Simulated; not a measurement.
**Te2Mo: Al on a Mo site**

Aim: put Al on a Mo site into a supercell of Te2Mo (P-6m2 host), relax it, and see where its spin, its levels and any extra charge sit.

Method: DFT PBE, scalar-relativistic, plane waves, PAW.

## 1. The structure to begin with

The structure is hexagonal, space group P-6m2 (No. 187). The conventional cell has a = 3.560 Å, b = 3.560 Å, c = 17.524 Å, α = 90.00°, β = 90.00°, γ = 120.00°. Te (site symmetry 3m) has 3 Mo at 2.73 Å in its first shell of neighbours. Mo (site symmetry -6m2) has 6 Te at 2.73 Å in its first shell of neighbours.

Structure file:

```
CELL_PARAMETERS angstrom
7.12046 12.33301 0.00000
14.24093 0.00000 0.00000
1.78012 3.08325 -17.52406
ATOMIC_POSITIONS crystal
Te 0.89113 0.41667 0.10214
Te 0.14113 0.41667 0.10214
Te 0.14113 0.16667 0.10214
Te 0.39113 0.91667 0.10214
Te 0.64113 0.91667 0.10214
Te 0.89113 0.91667 0.10214
Te 0.14113 0.91667 0.10214
Te 0.64113 0.66667 0.10214
Te 0.89113 0.66667 0.10214
Te 0.14113 0.66667 0.10214
Te 0.39113 0.41667 0.10214
Te 0.64113 0.41667 0.10214
Te 0.39113 0.16667 0.10214
Te 0.64113 0.16667 0.10214
Te 0.89113 0.16667 0.10214
Te 0.39113 0.66667 0.10214
Te 0.69220 0.41667 0.89786
Te 0.94220 0.41667 0.89786
Te 0.94220 0.16667 0.89786
Te 0.19220 0.91667 0.89786
Te 0.44220 0.91667 0.89786
Te 0.69220 0.91667 0.89786
Te 0.94220 0.91667 0.89786
Te 0.44220 0.66667 0.89786
Te 0.69220 0.66667 0.89786
Te 0.94220 0.66667 0.89786
Te 0.19220 0.41667 0.89786
Te 0.44220 0.41667 0.89786
Te 0.19220 0.16667 0.89786
Te 0.44220 0.16667 0.89786
Te 0.69220 0.16667 0.89786
Te 0.19220 0.66667 0.89786
Mo 0.50000 0.50000 0.00000
Mo 0.75000 0.50000 0.00000
Mo 0.75000 0.25000 0.00000
Mo 0.00000 0.00000 0.00000
Mo 0.25000 0.00000 0.00000
Mo 0.50000 0.00000 0.00000
Mo 0.75000 0.00000 0.00000
Mo 0.25000 0.75000 0.00000
Mo 0.50000 0.75000 0.00000
Mo 0.75000 0.75000 0.00000
Mo 0.00000 0.50000 0.00000
Mo 0.25000 0.50000 0.00000
Mo 0.00000 0.25000 0.00000
Mo 0.25000 0.25000 0.00000
Mo 0.50000 0.25000 0.00000
Mo 0.00000 0.75000 0.00000
```

The runs take a perfect supercell of 48 atoms; the defect goes to fractional position (0.500, 0.500, 0.000).

## 2. The perfect supercell

input.yaml

```yaml
crystal:
  lattice:
    - [7.120464, 12.333008, 0.0]
    - [14.24093, 0.0, 0.0]
    - [1.780116, 3.083252, -17.524058]
  atoms:
    - { symbol: Te, position: [0.891131, 0.416666, 0.102144] }
    - { symbol: Te, position: [0.141131, 0.416666, 0.102144] }
    - { symbol: Te, position: [0.141131, 0.166666, 0.102144] }
    - { symbol: Te, position: [0.391131, 0.916666, 0.102144] }
    - { symbol: Te, position: [0.641131, 0.916666, 0.102144] }
    - { symbol: Te, position: [0.891131, 0.916666, 0.102144] }
    - { symbol: Te, position: [0.141131, 0.916666, 0.102144] }
    - { symbol: Te, position: [0.641131, 0.666666, 0.102144] }
    - { symbol: Te, position: [0.891131, 0.666666, 0.102144] }
    - { symbol: Te, position: [0.141131, 0.666666, 0.102144] }
    - { symbol: Te, position: [0.391131, 0.416666, 0.102144] }
    - { symbol: Te, position: [0.641131, 0.416666, 0.102144] }
    - { symbol: Te, position: [0.391131, 0.166666, 0.102144] }
    - { symbol: Te, position: [0.641131, 0.166666, 0.102144] }
    - { symbol: Te, position: [0.891131, 0.166666, 0.102144] }
    - { symbol: Te, position: [0.391131, 0.666666, 0.102144] }
    - { symbol: Te, position: [0.692203, 0.416666, 0.897856] }
    - { symbol: Te, position: [0.942203, 0.416666, 0.897856] }
    - { symbol: Te, position: [0.942203, 0.166666, 0.897856] }
    - { symbol: Te, position: [0.192203, 0.916666, 0.897856] }
    - { symbol: Te, position: [0.442203, 0.916666, 0.897856] }
    - { symbol: Te, position: [0.692203, 0.916666, 0.897856] }
    - { symbol: Te, position: [0.942203, 0.916666, 0.897856] }
    - { symbol: Te, position: [0.442203, 0.666666, 0.897856] }
    - { symbol: Te, position: [0.692203, 0.666666, 0.897856] }
    - { symbol: Te, position: [0.942203, 0.666666, 0.897856] }
    - { symbol: Te, position: [0.192203, 0.416666, 0.897856] }
    - { symbol: Te, position: [0.442203, 0.416666, 0.897856] }
    - { symbol: Te, position: [0.192203, 0.166666, 0.897856] }
    - { symbol: Te, position: [0.442203, 0.166666, 0.897856] }
    - { symbol: Te, position: [0.692203, 0.166666, 0.897856] }
    - { symbol: Te, position: [0.192203, 0.666666, 0.897856] }
    - { symbol: Mo, position: [0.5, 0.5, 0.0] }
    - { symbol: Mo, position: [0.75, 0.5, 0.0] }
    - { symbol: Mo, position: [0.75, 0.25, 0.0] }
    - { symbol: Mo, position: [0.0, 0.0, 0.0] }
    - { symbol: Mo, position: [0.25, 0.0, 0.0] }
    - { symbol: Mo, position: [0.5, 0.0, 0.0] }
    - { symbol: Mo, position: [0.75, 0.0, 0.0] }
    - { symbol: Mo, position: [0.25, 0.75, 0.0] }
    - { symbol: Mo, position: [0.5, 0.75, 0.0] }
    - { symbol: Mo, position: [0.75, 0.75, 0.0] }
    - { symbol: Mo, position: [0.0, 0.5, 0.0] }
    - { symbol: Mo, position: [0.25, 0.5, 0.0] }
    - { symbol: Mo, position: [0.0, 0.25, 0.0] }
    - { symbol: Mo, position: [0.25, 0.25, 0.0] }
    - { symbol: Mo, position: [0.5, 0.25, 0.0] }
    - { symbol: Mo, position: [0.0, 0.75, 0.0] }
basis:
  ecutwfc: 420
  fft_grid_basis: typed
kpoints:
  mp_grid: { grid: [1, 1, 1] }
hamiltonian:
  xc: pbe
  pseudopotentials: { kind: paw }
scf:
  occupations: { method: gaussian, width: 0.05 }
output:
  forces: true
  stress: false
  eigenvalues: true
  bader: false
  write_density: true
  volumetric_format: npy
```

Started as:

```bash
$ dft run input.yaml --threads 8 --pin off --max-ram 16384MiB --backend cpu --events-out ev --progress --plain --runs-dir out
```

Output, shortened:

```text
Warning: RAYON_NUM_THREADS=8 ignored (pool sized by the plan → 8); use --threads N
[...]
Pseudopotentials: kind: paw
Pseudopotential: Te, paw, valence charge 16, recommended cutoff 420 eV (normal), Te.paw
Pseudopotential: Mo, paw, valence charge 14, recommended cutoff 420 eV (normal), Mo.paw
Functional definition: PBE
[...]
Crystal: 48 atoms, lattice volume = 3077.812 Å³
Basis set: ecut = 420 eV, 60145 PW (Γ), exchange–correlation on 192×192×240 points (8 copies of the dense FFT grid, shifted against one another)
Bands: 442, of which v1, the nominal top of the filled ones, is band 368 counted from 1 (367 counted from 0)
Symmetry: 32 space group operations
[...]
SCF iter   8: F=-302668.354061 eV  HF=-302668.354061 eV  |F-HF|=2.44e-9  |Δ(HF+E_count)|=   3.38e-7  Δρ=5.20e-7  dr2=1.30e-8  ethr=1.36e-11  ⟨swp⟩=12.0  Hψ=2058  notcnv=0
[...]
SCF converged after 8 iterations
Free energy (F): -302668.354061 eV
[...]
E sigma→0 (E₀):  -302668.354061 eV
Fermi energy:    2.338846 eV
[...]
--- Forces (eV/Å), atoms counted from 1 ---
  atom   1  Te     0.00004971    -0.00002625    -0.22619018
  atom   2  Te     0.00004971    -0.00002625    -0.22619018
  atom   3  Te     0.00004971    -0.00002625    -0.22619018
  atom   4  Te     0.00004971    -0.00002625    -0.22619018
  atom   5  Te     0.00004971    -0.00002625    -0.22619018
  atom   6  Te     0.00004971    -0.00002625    -0.22619018
  atom   7  Te     0.00004971    -0.00002625    -0.22619018
  atom   8  Te     0.00004971    -0.00002625    -0.22619018
[...]
--- Band table (eV) ---
[...]
```

Wall time 16 s (8 threads of Arm Neoverse V1, shared host); peak memory 3.8 GiB.

## 3. Relaxing the defect cell

Atoms within 3.2 Å of the site are nudged at random by about 0.03 Å, and the nearest get small starting moments, so that symmetry and spin can break.

input.yaml: that of step 2 with these lines changed.

```diff
@@ -16,4 +16,4 @@
     - { symbol: Te, position: [0.141131, 0.666666, 0.102144] }
-    - { symbol: Te, position: [0.391131, 0.416666, 0.102144] }
-    - { symbol: Te, position: [0.641131, 0.416666, 0.102144] }
+    - { symbol: Te, position: [0.3939970533, 0.4157397327, 0.099772472], spin: 0.5 }
+    - { symbol: Te, position: [0.6433088955, 0.4154527938, 0.1014927913], spin: 0.5 }
     - { symbol: Te, position: [0.391131, 0.166666, 0.102144] }
@@ -21,4 +21,4 @@
     - { symbol: Te, position: [0.891131, 0.166666, 0.102144] }
-    - { symbol: Te, position: [0.391131, 0.666666, 0.102144] }
-    - { symbol: Te, position: [0.692203, 0.416666, 0.897856] }
+    - { symbol: Te, position: [0.3886877587, 0.668176077, 0.1025903361], spin: 0.5 }
+    - { symbol: Te, position: [0.6958092704, 0.4193480816, 0.8985959355], spin: 0.5 }
     - { symbol: Te, position: [0.942203, 0.416666, 0.897856] }
@@ -29,3 +29,3 @@
     - { symbol: Te, position: [0.942203, 0.916666, 0.897856] }
-    - { symbol: Te, position: [0.442203, 0.666666, 0.897856] }
+    - { symbol: Te, position: [0.4406212741, 0.6713921338, 0.896370069], spin: 0.5 }
     - { symbol: Te, position: [0.692203, 0.666666, 0.897856] }
@@ -33,3 +33,3 @@
     - { symbol: Te, position: [0.192203, 0.416666, 0.897856] }
-    - { symbol: Te, position: [0.442203, 0.416666, 0.897856] }
+    - { symbol: Te, position: [0.4397429844, 0.4189434101, 0.8982210738], spin: 0.5 }
     - { symbol: Te, position: [0.192203, 0.166666, 0.897856] }
@@ -38,3 +38,3 @@
     - { symbol: Te, position: [0.192203, 0.666666, 0.897856] }
-    - { symbol: Mo, position: [0.5, 0.5, 0.0] }
+    - { symbol: Al, position: [0.4979380806, 0.5013275789, 0.0001474422], spin: 0.5 }
     - { symbol: Mo, position: [0.75, 0.5, 0.0] }
@@ -54,2 +54,4 @@
     - { symbol: Mo, position: [0.0, 0.75, 0.0] }
+magnetization:
+  spin_polarized: true
 basis:
@@ -67,5 +69,10 @@
   stress: false
-  eigenvalues: true
+  eigenvalues: false
   bader: false
-  write_density: true
+  write_density: false
   volumetric_format: npy
+  populations: true
+relax:
+  adjacent_minimum: "off"
+  max_steps: 30
+  f_tol: 0.05
```

Started as:

```bash
$ dft run input.yaml --threads 8 --pin off --max-ram 16384MiB --backend cpu --events-out ev --progress --plain --runs-dir out
```

Output, shortened:

```text
settings of this run that can trade accuracy for cost: output.eigenvalues: false. Do not mix this run's numbers with those of runs without the same settings; the input reference describes each key
Warning: RAYON_NUM_THREADS=8 ignored (pool sized by the plan → 8); use --threads N
[...]
[... 2 set-up lines as earlier in the session ...]
[...]
    39     Mo     13.9810     0.4485
    40     Mo     13.9812     0.4474
    41     Mo     14.0249     0.0897
    42     Mo     14.0408     0.0005
    43     Mo     13.9813     0.4488
    44     Mo     14.0268    -0.0204
    45     Mo     14.0269    -0.0207
    46     Mo     13.9811     0.4492
    47     Mo     14.0250     0.0896
  spilling = 0.004258 (of n_electrons = 725.000000)
settings of this run that can trade accuracy for cost: output.eigenvalues: false. Do not mix this run's numbers with those of runs without the same settings; the input reference describes each key
```

Wall time 3.7 min (8 threads of Arm Neoverse V1, shared host); peak memory 6.6 GiB.

```
step  energy from step 1 (eV)  largest force component (eV/Å)
   1                    0.000                           0.986
   2                   -0.076                           0.912
   3                   -0.550                           0.085
   4                   -0.555                           0.015
```

[end of part 1 of 4]
